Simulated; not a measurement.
# C2H6ClSi radical: a spread of methods and bases, part 2 of 2

Gaussian basis; the settings change from run to run. Earlier steps stand in the parts before.

### 7 BLYP/6-31++G**

Set apart from the defaults: density fitting with def2-universal-jkfit, D3(BJ) with three-body dispersion, high accuracy.

in.yaml

```yaml
crystal:
  periodic: [false, false, false]
  atoms:
    - {symbol: C, position_ang: [-1.162633, 0.925730, 0.373884]}
    - {symbol: C, position_ang: [-0.668816, -0.251692, -0.357975]}
    - {symbol: Si, position_ang: [1.170099, -0.387798, 0.025342]}
    - {symbol: Cl, position_ang: [2.014073, -2.009530, -0.937920]}
    - {symbol: H, position_ang: [-1.104048, 1.914613, -0.061299]}
    - {symbol: H, position_ang: [-1.488566, 0.843549, 1.402331]}
    - {symbol: H, position_ang: [-0.781399, -0.156518, -1.441874]}
    - {symbol: H, position_ang: [-1.149387, -1.181777, -0.040872]}
    - {symbol: H, position_ang: [1.374863, -0.575267, 1.480598]}
    - {symbol: H, position_ang: [1.878812, 0.827390, -0.439315]}
basis:
  gaussian: {orbitals: "6-31++G**", fitting: {mean_field: def2-universal-jkfit}}
magnetization: {spin_polarized: true, initial_magnetization: 1}
hamiltonian: {xc: {name: BLYP}, dispersion: d3bjatm}
accuracy: high
```

Started as:

```
dft run in.yaml --threads 4 --pin off --events-out ev --progress --plain --max-ram 10444MiB
```

Log:

```text
Functional definition: BLYP
  name "BLYP"
  cite "Becke, Phys. Rev. A 38, 3098 (1988) doi:10.1103/PhysRevA.38.3098"
  cite "Lee, Yang & Parr, Phys. Rev. B 37, 785 (1988) doi:10.1103/PhysRevB.37.785"
  parameter beta = 0.0042
  parameter a = 0.04918
  parameter b = 0.132
  parameter c = 0.2533
  parameter d = 0.349
  exchange = b88_x(beta = beta)
  correlation = lyp_c(a = a, b = b, c = c, d = d)
514 factors; integrals over basis functions are off by at most 3.3e-1 eV
mean field evaluation 1: about -22536.0712 eV, gradient 6.8e1 eV
mean field evaluation 2: about -22211.3498 eV, gradient 1.7e2 eV
mean field evaluation 4: about -22568.9032 eV, gradient 8.7e0 eV
mean field evaluation 8: about -22569.5444 eV, gradient 1.5e-1 eV
mean field evaluation 16: about -22569.5451 eV, gradient 9.7e-5 eV
mean field -22569.54512617 eV, -829.4154851997 hartree, gradient 7.1e-8 eV, S^2 0.753026; 0 other end points of the search recorded, 0 dependent functions left out
reference -22569.54518662 eV, -829.4154874212 hartree; 25, 24 occupied and 95, 96 virtual orbitals, 514 factors
Total energy: -22570.03254389 eV, -829.4333974703 hartree
```

Run time: 1.7 s. Hardware: 4 threads of AMD EPYC 9R45, shared host.

⟨S²⟩ 0.753.

### 8 wPBEh/cc-pVTZ

in.yaml: that of step 7 with these lines changed.

```diff
@@ -14,5 +14,5 @@
 basis:
-  gaussian: {orbitals: "6-31++G**", fitting: {mean_field: def2-universal-jkfit}}
+  gaussian: {orbitals: cc-pVTZ}
 magnetization: {spin_polarized: true, initial_magnetization: 1}
-hamiltonian: {xc: {name: BLYP}, dispersion: d3bjatm}
-accuracy: high
+hamiltonian: {xc: {name: wPBEh}}
+output: {forces: true}
```

Same command.

Log, shortened:

```text
Functional definition: wPBEh
  name "wPBEh"
  cite "Heyd, Scuseria & Ernzerhof, J. Chem. Phys. 118, 8207 (2003) doi:10.1063/1.1564060"
  cite "Krukau, Vydrov, Izmaylov & Scuseria, J. Chem. Phys. 125, 224106 (2006) doi:10.1063/1.2404663"
  cite "Heyd & Scuseria, J. Chem. Phys. 120, 7274 (2004) doi:10.1063/1.1668634"
  cite "Ernzerhof & Perdew, J. Chem. Phys. 109, 3313 (1998) doi:10.1063/1.476928"
  cite "Perdew, Burke & Ernzerhof, Phys. Rev. Lett. 77, 3865 (1996) doi:10.1103/PhysRevLett.77.3865"
  parent pbe
[...]
1289 factors; their error is unknown
111 factors; integrals over basis functions are off by at most 5.1e-7 eV
[...]
mean field -22564.65307408 eV, -829.2357056011 hartree, gradient 1.7e-5 eV, S^2 0.755624; 0 other end points of the search recorded, 0 dependent functions left out
[...]
Atom 0 at    -1.162633     0.925730     0.373884 Å, force    -0.026795     0.037585     0.020259 eV/Å
Atom 1 at    -0.668816    -0.251692    -0.357975 Å, force    -0.122117    -0.013576    -0.042309 eV/Å
Atom 2 at     1.170099    -0.387798     0.025342 Å, force    -0.002305     0.109443     0.079308 eV/Å
Atom 3 at     2.014073    -2.009530    -0.937920 Å, force     0.095400    -0.164643    -0.095356 eV/Å
Atom 4 at    -1.104048     1.914613    -0.061299 Å, force    -0.003997    -0.032972     0.015433 eV/Å
Atom 5 at    -1.488566     0.843549     1.402331 Å, force     0.009290     0.004146    -0.034906 eV/Å
Atom 6 at    -0.781399    -0.156518    -1.441874 Å, force    -0.002469    -0.005231     0.038679 eV/Å
Atom 7 at    -1.149387    -1.181777    -0.040872 Å, force     0.011538     0.034232    -0.014818 eV/Å
Atom 8 at     1.374863    -0.575267     1.480598 Å, force     0.012593    -0.007150     0.047758 eV/Å
Atom 9 at     1.878812     0.827390    -0.439315 Å, force     0.028862     0.038166    -0.014047 eV/Å
Dipole moment:    -0.270198     0.219462     0.089388 e Å
```

It took 2.4 s on 4 threads of AMD EPYC 9R45, shared host; peak memory 0.72 GiB.

Largest force 0.213 eV/Å, dipole 1.73 D, ⟨S²⟩ 0.756.

### 9 wB97M-V/def2-mTZVPP

Options: restricted open-shell orbitals, density fitting with cc-pVTZ-jkfit.

in.yaml: that of step 8 with these lines changed.

```diff
@@ -14,5 +14,5 @@
 basis:
-  gaussian: {orbitals: cc-pVTZ}
-magnetization: {spin_polarized: true, initial_magnetization: 1}
-hamiltonian: {xc: {name: wPBEh}}
+  gaussian: {orbitals: def2-mTZVPP, fitting: {mean_field: cc-pVTZ-jkfit}}
+magnetization: {spin_polarized: false, initial_magnetization: 1}
+hamiltonian: {xc: {name: wB97M-V}}
 output: {forces: true}
```

The command is unchanged.

Log, shortened:

```text
Functional definition: wB97M-V
  name "wB97M-V"
  cite "Mardirossian & Head-Gordon, J. Chem. Phys. 144, 214110 (2016) doi:10.1063/1.4952647"
  cite "Becke, J. Chem. Phys. 107, 8554 (1997) doi:10.1063/1.475007"
  cite "Vydrov & Van Voorhis, J. Chem. Phys. 133, 244103 (2010) doi:10.1063/1.3521275"
  # Of w^i u^j: cxij and so on, Table III.
[...]
  gx(w, u) = 1 - cx + cx01*u + cx10*w
  gss(w, u) = css00 + css04*u^4 + css10*w + css20*w^2 + css43*w^4*u^3
  gos(w, u) = cos00 + cos10*w + (cos20 + cos21*u)*w^2 + (cos60 + cos61*u)*w^6
[...]
      + integral(e_c_pw_mod_opposite_spin*gos(b97_w_opposite, b97_u_opposite)) + vv10(b, c)
580 factors; integrals over basis functions are off by at most 2.4e-1 eV
580 factors; integrals over basis functions are off by at most 6.5e-7 eV
[...]
Atom 0 at    -1.162633     0.925730     0.373884 Å, force    -0.018662     0.181593     0.127784 eV/Å
Atom 1 at    -0.668816    -0.251692    -0.357975 Å, force     0.074426    -0.198350    -0.125868 eV/Å
Atom 2 at     1.170099    -0.387798     0.025342 Å, force     0.022775     0.383439     0.286081 eV/Å
Atom 3 at     2.014073    -2.009530    -0.937920 Å, force     0.085720    -0.209475    -0.130651 eV/Å
Atom 4 at    -1.104048     1.914613    -0.061299 Å, force    -0.023641    -0.051068     0.013088 eV/Å
Atom 5 at    -1.488566     0.843549     1.402331 Å, force    -0.005092     0.000696    -0.057275 eV/Å
Atom 6 at    -0.781399    -0.156518    -1.441874 Å, force    -0.024973     0.002145     0.024622 eV/Å
Atom 7 at    -1.149387    -1.181777    -0.040872 Å, force    -0.015408     0.029255    -0.011991 eV/Å
Atom 8 at     1.374863    -0.575267     1.480598 Å, force    -0.020663     0.005756    -0.165487 eV/Å
Atom 9 at     1.878812     0.827390    -0.439315 Å, force    -0.074482    -0.143992     0.039698 eV/Å
Dipole moment:    -0.239381     0.213730     0.093275 e Å
```

It took 2.5 s on 4 threads of AMD EPYC 9R45, shared host.

Largest force 0.479 eV/Å, dipole 1.61 D.

### 10 B2PLYP/6-31++G**

in.yaml: that of step 9 with these lines changed.

```diff
@@ -14,5 +14,5 @@
 basis:
-  gaussian: {orbitals: def2-mTZVPP, fitting: {mean_field: cc-pVTZ-jkfit}}
-magnetization: {spin_polarized: false, initial_magnetization: 1}
-hamiltonian: {xc: {name: wB97M-V}}
+  gaussian: {orbitals: "6-31++G**"}
+magnetization: {spin_polarized: true, initial_magnetization: 1}
+hamiltonian: {xc: {name: B2PLYP}}
 output: {forces: true}
```

The command is unchanged.

Log, shortened:

```text
Functional definition: B2PLYP
  name "B2PLYP"
  cite "Grimme, J. Chem. Phys. 124, 034108 (2006) doi:10.1063/1.2148954"
  cite "Becke, Phys. Rev. A 38, 3098 (1988) doi:10.1103/PhysRevA.38.3098"
  cite "Lee, Yang & Parr, Phys. Rev. B 37, 785 (1988) doi:10.1103/PhysRevB.37.785"
[...]
1066 factors; integrals over basis functions are off by at most 1.7e-3 eV
[...]
mean field -22556.67954500 eV, -828.9426838120 hartree, gradient 1.9e-6 eV, S^2 0.757286; 0 other end points of the search recorded, 0 dependent functions left out
12 core orbitals not correlated: weight in the atoms' cores, before any rotation towards them, 1.000 or more for the frozen orbitals, at most 0.000 for the correlated occupied ones
reference -22556.67977075 eV, -828.9426921083 hartree; 13, 12 occupied and 95, 96 virtual orbitals, 1066 factors
second order -16.26085038 eV of doubles, -0.00000000 eV of singles
[...]
Atom 0 at    -1.162633     0.925730     0.373884 Å, force    -0.202428     0.266799     0.141875 eV/Å
Atom 1 at    -0.668816    -0.251692    -0.357975 Å, force     0.053049    -0.245550    -0.166068 eV/Å
Atom 2 at     1.170099    -0.387798     0.025342 Å, force     0.213033     0.284984     0.264059 eV/Å
Atom 3 at     2.014073    -2.009530    -0.937920 Å, force     0.135786    -0.262886    -0.156538 eV/Å
Atom 4 at    -1.104048     1.914613    -0.061299 Å, force    -0.011534    -0.010725     0.015978 eV/Å
Atom 5 at    -1.488566     0.843549     1.402331 Å, force    -0.002765     0.013846    -0.017214 eV/Å
Atom 6 at    -0.781399    -0.156518    -1.441874 Å, force    -0.051167     0.015749     0.004793 eV/Å
Atom 7 at    -1.149387    -1.181777    -0.040872 Å, force    -0.049116     0.021979    -0.003254 eV/Å
Atom 8 at     1.374863    -0.575267     1.480598 Å, force    -0.022264     0.014031    -0.118749 eV/Å
Atom 9 at     1.878812     0.827390    -0.439315 Å, force    -0.062594    -0.098228     0.035118 eV/Å
Dipole moment:    -0.271987     0.260275     0.118736 e Å
```

Wall time 3.1 s (4 threads of AMD EPYC 9R45, shared host).

Largest force 0.443 eV/Å, dipole 1.90 D, ⟨S²⟩ 0.757.

### 11 The runs in one table

```tsv
level	charge	multiplicity	geometry	functions	energy (eV)	time
RPBE/6-31G*	1	1	scaled	80	-22560.647	0.35 s
revPBE0/def2-TZVPP	1	1	shaken	230	-22560.422	0.95 s
BHLYP/6-31++G**	-1	1	relaxed	120	-22570.026	2.4 s
BLYP/def2-SVPD	0	2	relaxed, point charge	139	-22562.682	1.2 s
r2SCAN0/def2-TZVPP	0	2	relaxed, point charge	230	-22570.967	2.4 s
BLYP/6-31++G**	0	2	relaxed	120	-22570.033	1.7 s
wPBEh/cc-pVTZ	0	2	relaxed	212	-22564.653	2.4 s
wB97M-V/def2-mTZVPP	0	2	relaxed	122	-22570.463	2.5 s
B2PLYP/6-31++G**	0	2	relaxed	120	-22561.070	3.1 s
```

### 12 What came out

The summary covers parts 1 to 2.

| quantity | value |
| --- | --- |
| runs | 9 |
| quickest | RPBE/6-31G*, 0.35 s |
| slowest | B2PLYP/6-31++G**, 3.1 s |
| spread of total energies, same state and geometry | 9.4 eV |
| dipole, same state and geometry | 1.61 to 1.90 D |

In words: Run time spans a factor of 9, from RPBE/6-31G* to B2PLYP/6-31++G**. The jobs differ in tasks and options as well as level. Total energies at one charge and spin differ by 9 eV between levels, so only differences within one level mean anything. At the PBE0-D4/def2-TZVP geometry and in the same state, the sound runs without point charges leave forces up to 0.48 eV/Å (wB97M-V/def2-mTZVPP). At that geometry and state the dipole changes by 18 % between the lowest and highest value.
